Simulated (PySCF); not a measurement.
**GeCl₄: a look at the electrons**

Aim: take GeCl₄ and localise its valence orbitals, measure its response to a uniform field, compute its lowest excited states, analyse its density (charges, bond critical points, surface potential) and pull one bond apart with RHF, UHF and CASSCF.

The runs use PySCF 2.14.0; levels as typed in each script, gas phase, geometry from GFN2-xTB.

### Step 1. Where the work starts

SMILES `Cl[Ge](Cl)(Cl)Cl`, 5 atoms, charge 0, spin multiplicity 1.

Bond lengths: Cl1–Ge2 2.127 Å, Ge2–Cl3 2.128 Å, Ge2–Cl4 2.127 Å, Ge2–Cl5 2.127 Å. Angles: Cl1–Ge2–Cl3 109.4°, Cl1–Ge2–Cl4 109.5°, Cl1–Ge2–Cl5 109.5°, Cl3–Ge2–Cl4 109.4°, Cl3–Ge2–Cl5 109.5°, Cl4–Ge2–Cl5 109.5°.

As a file:

```xyz
5
charge 0, multiplicity 1
Cl    1.22826    0.67457    1.60045
Ge   -0.00022    0.00027    0.00032
Cl    1.22873   -0.67433   -1.60059
Cl   -1.22801   -1.60119    0.67410
Cl   -1.22857    1.60045   -0.67456
```

### Step 2. Localised orbitals (CAM-B3LYP/cc-pvdz)

Input file input.py:

```python
import numpy as np
from pyscf import gto, scf, dft, lo
from pyscf.data.elements import chemcore

def solve(mol, dm0=None, hcore=None):
    mf = (dft.UKS if mol.spin else dft.RKS)(mol, xc='camb3lyp')
    mf.grids.level = 3
    mf = mf.density_fit(auxbasis='def2-universal-jkfit')
    mf.conv_tol, mf.max_cycle = 1e-8, 80
    if hcore is not None:
        mf.get_hcore = lambda *args: hcore
    mf.kernel(dm0)
    if not mf.converged:
        mf = mf.newton().run(mf.mo_coeff, mf.mo_occ, max_cycle=30)
    assert mf.converged, 'SCF not converged'
    return mf

mol = gto.M(atom='''
Cl     1.22826     0.67457     1.60045
Ge    -0.00022     0.00027     0.00032
Cl     1.22873    -0.67433    -1.60059
Cl    -1.22801    -1.60119     0.67410
Cl    -1.22857     1.60045    -0.67456
''', basis='cc-pvdz', charge=0, spin=0, verbose=4)
mf = solve(mol)
occ_all = mf.mo_coeff[:, mf.mo_occ > 0]
occ = occ_all[:, chemcore(mol):]
pm = lo.PM(mol, occ, pop_method='meta_lowdin')
loc = pm.kernel()
for _ in range(5):
    new, stable = pm.stability_jacobi(return_status=True)
    if stable:
        break
    loc = pm.kernel(new)
fock, s = mf.get_fock(), mf.get_ovlp()
ortho = lo.orth_ao(mol, 'meta_lowdin')
labels = mol.ao_labels(fmt=None)
vir = loc[:, :0]
both = np.hstack([loc, vir])
p = (ortho.T @ s @ both) ** 2
pop = np.array([p[[l[0] == a for l in labels]].sum(0) for a in range(mol.natm)])
spd = np.array([[p[[l[0] == a and l[2][-1] == k for l in labels]].sum(0) for k in 'spd'] for a in range(mol.natm)])
eps = np.einsum('pi,pq,qi->i', both, fock, both)
for i in np.argsort(eps):
    top = np.argsort(-pop[:, i])[:3]
    print('%3d %s %9.4f Eh ' % (i + 1, 'occ' if i < loc.shape[1] else 'vir', eps[i]), '  '.join('%s%d %.3f' % (mol.atom_symbol(a), a + 1, pop[a, i]) for a in top))
np.savez('result.npz', c=both, nocc=loc.shape[1], pop=pop, spd=spd, eps=eps, e=mf.e_tot)
```

Launch:

```sh
OMP_NUM_THREADS=1 python input.py
```

Output:

```text
[ENV] PYSCF_TMPDIR <dir>
[ENV] PYSCF_MAX_MEMORY 1650
[INPUT] verbose = 4
[INPUT] num. atoms = 5
[INPUT] num. electrons = 100
[INPUT] charge = 0
[INPUT] spin (= nelec alpha-beta = 2S) = 0
[INPUT] symmetry False subgroup None
[INPUT] Mole.unit = angstrom
[INPUT] Symbol           X                Y                Z      unit          X                Y                Z       unit  Magmom
[INPUT]  1 Cl     1.228260000000   0.674570000000   1.600450000000 AA    2.321075009758   1.274752551848   3.024412176060 Bohr   0.0
[INPUT]  2 Ge    -0.000220000000   0.000270000000   0.000320000000 AA   -0.000415739747   0.000510226054   0.000604712360 Bohr   0.0
[INPUT]  3 Cl     1.228730000000  -0.674330000000  -1.600590000000 AA    2.321963181037  -1.274299017578  -3.024676737718 Bohr   0.0
[INPUT]  4 Cl    -1.228010000000  -1.601190000000   0.674100000000 AA   -2.320602578227  -3.025810573392   1.273864380569 Bohr   0.0
[INPUT]  5 Cl    -1.228570000000   1.600450000000  -0.674560000000 AA   -2.321660824857   3.024412176060  -1.274733654587 Bohr   0.0

nuclear repulsion = 805.389842354805
number of shells = 26
number of NR pGTOs = 241
number of NR cGTOs = 99
basis = cc-pvdz
ecp = {}

******** <class 'pyscf.df.df_jk.DFRKS'> ********
method = DFRKS
initial guess = minao
damping factor = 0
level_shift factor = 0
DIIS = <class 'pyscf.scf.diis.CDIIS'>
diis_start_cycle = 1
diis_space = 8
diis_damp = 0
SCF conv_tol = 1e-08
SCF conv_tol_grad = None
SCF max_cycles = 80
direct_scf = False
XC library pyscf.dft.libxc version 7.0.0
    S. Lehtola, C. Steigemann, M. J.T. Oliveira, and M. A.L. Marques.,  SoftwareX 7, 1–5 (2018)
XC functionals = camb3lyp
    T. Yanai, D. P. Tew, and N. C. Handy.,  Chem. Phys. Lett. 393, 51 (2004)
radial grids:
    Treutler-Ahlrichs [JCP 102, 346 (1995); DOI:10.1063/1.469408] (M4) radial grids

becke partition: Becke, JCP 88, 2547 (1988); DOI:10.1063/1.454033
pruning grids: <function nwchem_prune at 0x7a778ad97600>
grids dens level: 3
symmetrized grids: False
atomic radii adjust function: <function treutler_atomic_radii_adjust at 0x7a778ad97ba0>
small_rho_cutoff = 0
Set gradient conv threshold to 0.0001
Initial guess from minao.
tot grids = 96160
******** <class 'pyscf.df.df.DF'> ********
auxbasis = def2-universal-jkfit
******** <class 'pyscf.df.df.DF'> ********
auxbasis = auxmol.basis = def2-universal-jkfit
init E= -3918.03707839807
  HOMO = -0.401017520888907  LUMO = -0.0948802670589184  gap/eV = 8.33042
cycle= 1 E= -3918.01283339998  delta_E= 0.0242  |g|= 0.618  |ddm|= 1.93
  HOMO = -0.3997198366055  LUMO = -0.107486714714651  gap/eV = 7.95207
cycle= 2 E= -3917.98614818487  delta_E= 0.0267  |g|= 0.718  |ddm|= 1.24
  HOMO = -0.399656856120461  LUMO = -0.0502938114316882  gap/eV = 9.50665
cycle= 3 E= -3918.12813881103  delta_E= -0.142  |g|= 0.0208  |ddm|= 0.631
  HOMO = -0.402993113583568  LUMO = -0.0501753360993493  gap/eV = 9.60066
cycle= 4 E= -3918.12826066274  delta_E= -0.000122  |g|= 0.00741  |ddm|= 0.025
  HOMO = -0.401745094216565  LUMO = -0.0481330874874761  gap/eV = 9.62227
cycle= 5 E= -3918.1282787989  delta_E= -1.81e-05  |g|= 0.0012  |ddm|= 0.00901
  HOMO = -0.401933663137889  LUMO = -0.0483648418936153  gap/eV = 9.62110
cycle= 6 E= -3918.12827946687  delta_E= -6.68e-07  |g|= 0.000255  |ddm|= 0.00211
  HOMO = -0.401906371206365  LUMO = -0.0483410442257572  gap/eV = 9.62100
cycle= 7 E= -3918.1282794929  delta_E= -2.6e-08  |g|= 2.84e-05  |ddm|= 0.000396
  HOMO = -0.401907084463006  LUMO = -0.0483381240334955  gap/eV = 9.62110
cycle= 8 E= -3918.12827949358  delta_E= -6.84e-10  |g|= 2.34e-06  |ddm|= 8.34e-05
  HOMO = -0.401906844072766  LUMO = -0.0483377413418089  gap/eV = 9.62111
Extra cycle  E= -3918.12827949358  delta_E= -1.82e-12  |g|= 7.72e-07  |ddm|= 5.7e-06
converged SCF energy = -3918.12827949358

******** <class 'pyscf.lo.pipek.PipekMezey'> ********
conv_tol = 1e-06
conv_tol_grad = None
max_cycle = 100
max_stepsize = 0.05
max_iters = 20
kf_interval = 5
kf_trust_region = 5
ah_start_tol = 1000000000.0
ah_start_cycle = 1
ah_level_shift = 0
ah_conv_tol = 1e-12
ah_lindep = 1e-14
ah_max_cycle = 40
ah_trust_region = 3
init_guess = atomic
algorithm = ciah
pop_method = meta_lowdin
exponent = 2
Set conv_tol_grad to 0.000316228
Init f(x)= 18.134871384063  |g|= 0.252954
macro= 1  f(x)= 18.598904539491  delta_f= 0.464033  |g|= 0.56912  4 KF 21 Hx
macro= 2  f(x)= 18.622087764046  delta_f= 0.0231832  |g|= 0.026675  5 KF 27 Hx
macro= 3  f(x)= 18.622201146443  delta_f= 0.000113382  |g|= 0.000592068  3 KF 12 Hx
macro= 4  f(x)= 18.622201155015  delta_f= 8.57193e-09  |g|= 0.000168339  1 KF 6 Hx
macro X = 4  f(x)= 18.622201155015  |g|= 0.000168339  8 intor 13 KF 66 Hx
PipekMezey is stable in the Jacobi stability analysis
  2 occ   -1.4309 Eh  Ge2 1.000  Cl5 0.000  Cl4 0.000
  1 occ   -1.4309 Eh  Ge2 1.000  Cl3 0.000  Cl1 0.000
  3 occ   -1.4306 Eh  Ge2 1.000  Cl4 0.000  Cl1 0.000
  4 occ   -1.4296 Eh  Ge2 1.000  Cl1 0.000  Cl3 0.000
  5 occ   -1.4294 Eh  Ge2 1.000  Cl5 0.000  Cl4 0.000
 10 occ   -0.7860 Eh  Cl5 0.994  Ge2 0.005  Cl1 0.001
  8 occ   -0.7860 Eh  Cl4 0.994  Ge2 0.005  Cl3 0.001
  7 occ   -0.7860 Eh  Cl1 0.994  Ge2 0.005  Cl4 0.001
  9 occ   -0.7860 Eh  Cl3 0.994  Ge2 0.005  Cl5 0.001
  6 occ   -0.6782 Eh  Cl1 0.668  Ge2 0.324  Cl5 0.002
 11 occ   -0.6782 Eh  Cl5 0.668  Ge2 0.324  Cl1 0.002
 12 occ   -0.6780 Eh  Cl4 0.668  Ge2 0.324  Cl3 0.002
 13 occ   -0.6777 Eh  Cl3 0.669  Ge2 0.324  Cl4 0.002
 18 occ   -0.4243 Eh  Cl1 0.966  Ge2 0.028  Cl3 0.004
 19 occ   -0.4243 Eh  Cl1 0.966  Ge2 0.028  Cl5 0.003
 14 occ   -0.4243 Eh  Cl5 0.966  Ge2 0.028  Cl4 0.004
 15 occ   -0.4243 Eh  Cl5 0.966  Ge2 0.028  Cl3 0.003
 16 occ   -0.4243 Eh  Cl4 0.966  Ge2 0.028  Cl5 0.004
 21 occ   -0.4243 Eh  Cl4 0.966  Ge2 0.028  Cl1 0.003
 20 occ   -0.4241 Eh  Cl3 0.966  Ge2 0.028  Cl1 0.004
 17 occ   -0.4241 Eh  Cl3 0.966  Ge2 0.028  Cl4 0.003
```

Run time: 8.1 s. Hardware: 1 thread of Intel Xeon 6975P-C (Granite Rapids), shared host; peak memory 0.46 GiB.

### Step 3. Analysis of result.npz

Pipek–Mezey orbitals, occupied:

- d orbital on Ge2 (Ge2 100 %; −38.9 eV)
- d orbital on Ge2 (Ge2 100 %; −38.9 eV)
- d orbital on Ge2 (Ge2 100 %; −38.9 eV)
- d orbital on Ge2 (Ge2 100 %; −38.9 eV)
- d orbital on Ge2 (Ge2 100 %; −38.9 eV)
- lone pair on Cl5 (s-type) (Cl5 99 %; −21.4 eV)
- lone pair on Cl4 (s-type) (Cl4 99 %; −21.4 eV)
- lone pair on Cl1 (s-type) (Cl1 99 %; −21.4 eV)
- lone pair on Cl3 (s-type) (Cl3 99 %; −21.4 eV)
- σ bond Cl1–Ge2 (Cl1 67 %, Ge2 32 %; −18.5 eV)
- σ bond Cl5–Ge2 (Cl5 67 %, Ge2 32 %; −18.4 eV)
- σ bond Cl4–Ge2 (Cl4 67 %, Ge2 32 %; −18.4 eV)
- σ bond Cl3–Ge2 (Cl3 67 %, Ge2 32 %; −18.4 eV)
- lone pair on Cl1 (p-type) (Cl1 97 %; −11.6 eV)
- lone pair on Cl1 (p-type) (Cl1 97 %; −11.6 eV)
- lone pair on Cl5 (p-type) (Cl5 97 %; −11.6 eV)
- lone pair on Cl5 (p-type) (Cl5 97 %; −11.6 eV)
- lone pair on Cl4 (p-type) (Cl4 97 %; −11.5 eV)
- lone pair on Cl4 (p-type) (Cl4 97 %; −11.5 eV)
- lone pair on Cl3 (p-type) (Cl3 97 %; −11.5 eV)
- lone pair on Cl3 (p-type) (Cl3 97 %; −11.5 eV)

### Step 4. Response to an electric field (HF/cc-pvdz)

Input file input.py:

```python
import numpy as np
from pyscf import gto, scf, dft
from pyscf.scf import atom_ks, atom_hf
from scipy.linalg import block_diag

def solve(mol, dm0=None, hcore=None):
    mf = scf.UHF(mol) if mol.spin else scf.RHF(mol)
    mf = mf.density_fit(auxbasis='def2-universal-jkfit')
    mf.conv_tol, mf.max_cycle = 1e-8, 80
    if hcore is not None:
        mf.get_hcore = lambda *args: hcore
    mf.kernel(dm0)
    if not mf.converged:
        mf = mf.newton().run(mf.mo_coeff, mf.mo_occ, max_cycle=30)
    assert mf.converged, 'SCF not converged'
    return mf

mol = gto.M(atom='''
Cl     1.22826     0.67457     1.60045
Ge    -0.00022     0.00027     0.00032
Cl     1.22873    -0.67433    -1.60059
Cl    -1.22801    -1.60119     0.67410
Cl    -1.22857     1.60045    -0.67456
''', basis='cc-pvdz', charge=0, spin=0, verbose=4)
field = np.array([-0.008, -0.0, -0.0])  # atomic units
mol.set_common_orig(mol.atom_charges() @ mol.atom_coords() / mol.atom_charges().sum())
mf = solve(mol)
out = dict(dm0=mf.make_rdm1(), d0=mf.dip_moment(unit='AU'), e0=mf.e_tot)
for name, sign in (('p', 1), ('m', -1)):
    h = mf.get_hcore() + sign * np.einsum('x,xij->ij', field, mol.intor('int1e_r'))
    mi = solve(mol, mf.make_rdm1(), h)
    out.update({'dm' + name: mi.make_rdm1(), 'd' + name: mi.dip_moment(unit='AU'), 'e' + name: mi.e_tot})
# spherically averaged free atoms, for the promolecule
atm = scf.atom_hf.get_atm_nrhf(mol)
pro = block_diag(*[(atm[a[0]][2] * atm[a[0]][3]) @ atm[a[0]][2].T for a in mol._atom])
np.savez('result.npz', pro=pro, **out)
```

Launch:

```sh
OMP_NUM_THREADS=1 python input.py
```

Output:

```text
[ENV] PYSCF_TMPDIR <dir>
[ENV] PYSCF_MAX_MEMORY 1650
[INPUT] verbose = 4
[INPUT] num. atoms = 5
[INPUT] num. electrons = 100
[INPUT] charge = 0
[INPUT] spin (= nelec alpha-beta = 2S) = 0
[INPUT] symmetry False subgroup None
[INPUT] Mole.unit = angstrom
[INPUT] Symbol           X                Y                Z      unit          X                Y                Z       unit  Magmom
[INPUT]  1 Cl     1.228260000000   0.674570000000   1.600450000000 AA    2.321075009758   1.274752551848   3.024412176060 Bohr   0.0
[INPUT]  2 Ge    -0.000220000000   0.000270000000   0.000320000000 AA   -0.000415739747   0.000510226054   0.000604712360 Bohr   0.0
[INPUT]  3 Cl     1.228730000000  -0.674330000000  -1.600590000000 AA    2.321963181037  -1.274299017578  -3.024676737718 Bohr   0.0
[INPUT]  4 Cl    -1.228010000000  -1.601190000000   0.674100000000 AA   -2.320602578227  -3.025810573392   1.273864380569 Bohr   0.0
[INPUT]  5 Cl    -1.228570000000   1.600450000000  -0.674560000000 AA   -2.321660824857   3.024412176060  -1.274733654587 Bohr   0.0

nuclear repulsion = 805.389842354805
number of shells = 26
number of NR pGTOs = 241
number of NR cGTOs = 99
basis = cc-pvdz
ecp = {}

******** <class 'pyscf.df.df_jk.DFRHF'> ********
method = DFRHF
initial guess = minao
damping factor = 0
level_shift factor = 0
DIIS = <class 'pyscf.scf.diis.CDIIS'>
diis_start_cycle = 1
diis_space = 8
diis_damp = 0
SCF conv_tol = 1e-08
SCF conv_tol_grad = None
SCF max_cycles = 80
direct_scf = False
Set gradient conv threshold to 0.0001
Initial guess from minao.
******** <class 'pyscf.df.df.DF'> ********
auxbasis = def2-universal-jkfit
init E= -3913.44434781166
  HOMO = -0.434185142878815  LUMO = -0.0319155570240546  gap/eV = 10.94631
cycle= 1 E= -3913.42174753575  delta_E= 0.0226  |g|= 0.574  |ddm|= 1.84
  HOMO = -0.494554756230089  LUMO = -0.0223696280307462  gap/eV = 12.84881
cycle= 2 E= -3913.4901954471  delta_E= -0.0684  |g|= 0.357  |ddm|= 0.868
  HOMO = -0.481017572727059  LUMO = 0.049281580032956  gap/eV = 14.43017
cycle= 3 E= -3913.52621449218  delta_E= -0.036  |g|= 0.0282  |ddm|= 0.306
  HOMO = -0.480635412009522  LUMO = 0.0573061176520047  gap/eV = 14.63813
cycle= 4 E= -3913.52674042447  delta_E= -0.000526  |g|= 0.00501  |ddm|= 0.0568
  HOMO = -0.480883991064666  LUMO = 0.0573348643841762  gap/eV = 14.64568
cycle= 5 E= -3913.52676018261  delta_E= -1.98e-05  |g|= 0.000865  |ddm|= 0.0108
  HOMO = -0.480931044326856  LUMO = 0.0574097493829886  gap/eV = 14.64900
cycle= 6 E= -3913.52676077581  delta_E= -5.93e-07  |g|= 0.00023  |ddm|= 0.00182
  HOMO = -0.480922484007644  LUMO = 0.0574374431550762  gap/eV = 14.64952
cycle= 7 E= -3913.52676081566  delta_E= -3.98e-08  |g|= 3.07e-05  |ddm|= 0.000505
  HOMO = -0.480925257938389  LUMO = 0.0574345515033308  gap/eV = 14.64952
cycle= 8 E= -3913.52676081624  delta_E= -5.83e-10  |g|= 4.76e-06  |ddm|= 6.33e-05
  HOMO = -0.480924526160265  LUMO = 0.0574351142315113  gap/eV = 14.64951
Extra cycle  E= -3913.52676081625  delta_E= -7.28e-12  |g|= 1.46e-06  |ddm|= 7.35e-06
converged SCF energy = -3913.52676081625
Dipole moment(X, Y, Z, A.U.): -0.00112,  0.00173,  0.00207

******** <class 'pyscf.df.df_jk.DFRHF'> ********
method = DFRHF
initial guess = minao
damping factor = 0
level_shift factor = 0
DIIS = <class 'pyscf.scf.diis.CDIIS'>
diis_start_cycle = 1
diis_space = 8
diis_damp = 0
SCF conv_tol = 1e-08
SCF conv_tol_grad = None
SCF max_cycles = 80
direct_scf = False
Overwritten attributes  get_hcore  of <class 'pyscf.df.df_jk.DFRHF'>
Set gradient conv threshold to 0.0001
******** <class 'pyscf.df.df.DF'> ********
auxbasis = def2-universal-jkfit
init E= -3913.52676975559
  HOMO = -0.466570992176864  LUMO = 0.056228136583139  gap/eV = 14.22609
cycle= 1 E= -3913.52845663599  delta_E= -0.00169  |g|= 0.0201  |ddm|= 0.121
  HOMO = -0.473488875056401  LUMO = 0.0570352217330448  gap/eV = 14.43630
cycle= 2 E= -3913.52859570189  delta_E= -0.000139  |g|= 0.00587  |ddm|= 0.0311
  HOMO = -0.472647907031021  LUMO = 0.0568826347872229  gap/eV = 14.40926
cycle= 3 E= -3913.52861326622  delta_E= -1.76e-05  |g|= 0.00226  |ddm|= 0.00941
  HOMO = -0.473328287487762  LUMO = 0.056988462852902  gap/eV = 14.43065
cycle= 4 E= -3913.52861739273  delta_E= -4.13e-06  |g|= 0.000541  |ddm|= 0.00637
  HOMO = -0.473341052417446  LUMO = 0.056941727189729  gap/eV = 14.42973
cycle= 5 E= -3913.52861766379  delta_E= -2.71e-07  |g|= 0.000202  |ddm|= 0.00133
  HOMO = -0.473348337525534  LUMO = 0.0569678204822475  gap/eV = 14.43064
cycle= 6 E= -3913.52861769791  delta_E= -3.41e-08  |g|= 5.9e-05  |ddm|= 0.000524
  HOMO = -0.47335541301963  LUMO = 0.0569585016552574  gap/eV = 14.43058
cycle= 7 E= -3913.52861769953  delta_E= -1.62e-09  |g|= 9.98e-06  |ddm|= 9.97e-05
  HOMO = -0.47335537474928  LUMO = 0.0569600404887969  gap/eV = 14.43062
Extra cycle  E= -3913.52861769956  delta_E= -3.18e-11  |g|= 4.18e-06  |ddm|= 1.84e-05
converged SCF energy = -3913.52861769956
Dipole moment(X, Y, Z, A.U.): -0.46320,  0.00173,  0.00210

******** <class 'pyscf.df.df_jk.DFRHF'> ********
method = DFRHF
initial guess = minao
damping factor = 0
level_shift factor = 0
DIIS = <class 'pyscf.scf.diis.CDIIS'>
diis_start_cycle = 1
diis_space = 8
diis_damp = 0
SCF conv_tol = 1e-08
SCF conv_tol_grad = None
SCF max_cycles = 80
direct_scf = False
Set gradient conv threshold to 0.0001
******** <class 'pyscf.df.df.DF'> ********
auxbasis = def2-universal-jkfit
init E= -3913.52675187693
  HOMO = -0.46650249025692  LUMO = 0.056215001033004  gap/eV = 14.22387
cycle= 1 E= -3913.52843876027  delta_E= -0.00169  |g|= 0.0201  |ddm|= 0.121
  HOMO = -0.473427334938443  LUMO = 0.0570300314404972  gap/eV = 14.43448
cycle= 2 E= -3913.52857782967  delta_E= -0.000139  |g|= 0.00587  |ddm|= 0.0311
  HOMO = -0.4725852625006  LUMO = 0.0568750793586354  gap/eV = 14.40735
cycle= 3 E= -3913.52859539611  delta_E= -1.76e-05  |g|= 0.00226  |ddm|= 0.00941
  HOMO = -0.473266433986172  LUMO = 0.0569821996418869  gap/eV = 14.42880
cycle= 4 E= -3913.52859952303  delta_E= -4.13e-06  |g|= 0.000541  |ddm|= 0.00637
  HOMO = -0.473279507468774  LUMO = 0.0569349193124711  gap/eV = 14.42787
cycle= 5 E= -3913.52859979434  delta_E= -2.71e-07  |g|= 0.000202  |ddm|= 0.00133
  HOMO = -0.473286643300205  LUMO = 0.0569611934693486  gap/eV = 14.42878
cycle= 6 E= -3913.52859982861  delta_E= -3.43e-08  |g|= 5.93e-05  |ddm|= 0.000524
  HOMO = -0.473293797599035  LUMO = 0.0569518673196647  gap/eV = 14.42872
cycle= 7 E= -3913.52859983023  delta_E= -1.61e-09  |g|= 9.96e-06  |ddm|= 0.0001
  HOMO = -0.473293761662711  LUMO = 0.0569533917652267  gap/eV = 14.42876
Extra cycle  E= -3913.52859983026  delta_E= -3.09e-11  |g|= 4.16e-06  |ddm|= 1.84e-05
converged SCF energy = -3913.52859983026
Dipole moment(X, Y, Z, A.U.):  0.46097,  0.00173,  0.00204
Spherically averaged atomic HF for {'Cl', 'Ge'}

******** <class 'pyscf.scf.atom_hf.AtomSphAverageRHF'> ********
method = AtomSphAverageRHF
initial guess = minao
damping factor = 0
level_shift factor = 0
DIIS = <class 'pyscf.scf.diis.CDIIS'>
diis_start_cycle = 1
diis_space = 8
diis_damp = 0
SCF conv_tol = 1e-09
SCF conv_tol_grad = None
SCF max_cycles = 50
direct_scf = True
direct_scf_tol = 1e-13
atom = Cl
Set gradient conv threshold to 3.16228e-05
init E= -459.252878073821
cycle= 1 E= -459.270108157912  delta_E= -0.0172  |g|=    0  |ddm|= 0.0344
cycle= 2 E= -459.270109561314  delta_E= -1.4e-06  |g|=    0  |ddm|= 0.0034
cycle= 3 E= -459.270109612048  delta_E= -5.07e-08  |g|=    0  |ddm|= 0.000622
cycle= 4 E= -459.270109613905  delta_E= -1.86e-09  |g|=    0  |ddm|= 0.000143
cycle= 5 E= -459.270109613959  delta_E= -5.38e-11  |g|=    0  |ddm|= 1.93e-05
Extra cycle  E= -459.270109613959  delta_E= -1.14e-13  |g|=    0  |ddm|= 1.17e-07
Atomic HF for atom  Cl  converged. SCF energy = -459.270109613959

******** <class 'pyscf.scf.atom_hf.AtomSphAverageRHF'> ********
method = AtomSphAverageRHF
initial guess = minao
damping factor = 0
level_shift factor = 0
DIIS = <class 'pyscf.scf.diis.CDIIS'>
diis_start_cycle = 1
diis_space = 8
diis_damp = 0
SCF conv_tol = 1e-09
SCF conv_tol_grad = None
SCF max_cycles = 50
direct_scf = True
direct_scf_tol = 1e-13
atom = Ge
Set gradient conv threshold to 3.16228e-05
init E= -2074.43471541758
cycle= 1 E= -2075.07140974078  delta_E= -0.637  |g|=    0  |ddm|= 0.389
cycle= 2 E= -2075.07196921956  delta_E= -0.000559  |g|=    0  |ddm|= 0.0642
cycle= 3 E= -2075.07199966644  delta_E= -3.04e-05  |g|=    0  |ddm|= 0.0117
cycle= 4 E= -2075.07199983951  delta_E= -1.73e-07  |g|=    0  |ddm|= 0.00122
cycle= 5 E= -2075.07199984079  delta_E= -1.28e-09  |g|=    0  |ddm|= 0.000155
cycle= 6 E= -2075.07199984083  delta_E= -4.27e-11  |g|=    0  |ddm|= 3.42e-05
Extra cycle  E= -2075.07199984084  delta_E= -4.09e-12  |g|=    0  |ddm|= 3e-07
Atomic HF for atom  Ge  converged. SCF energy = -2075.07199984084
```

Run time: 3.1 s. Hardware: 1 thread of Intel Xeon 6975P-C (Granite Rapids), shared host; peak memory 0.25 GiB.

The free atoms at the end serve only for the promolecule density; their printed energies are not used.

### Step 5. What the saved matrices give

Change of the density in a field of 0.41 V/Å.

The induced dipole is 1.17 D (along the field); α along this axis, from the fields in both directions, is 58 bohr³ (8.6 Å³).

[end of part 1 of 4]
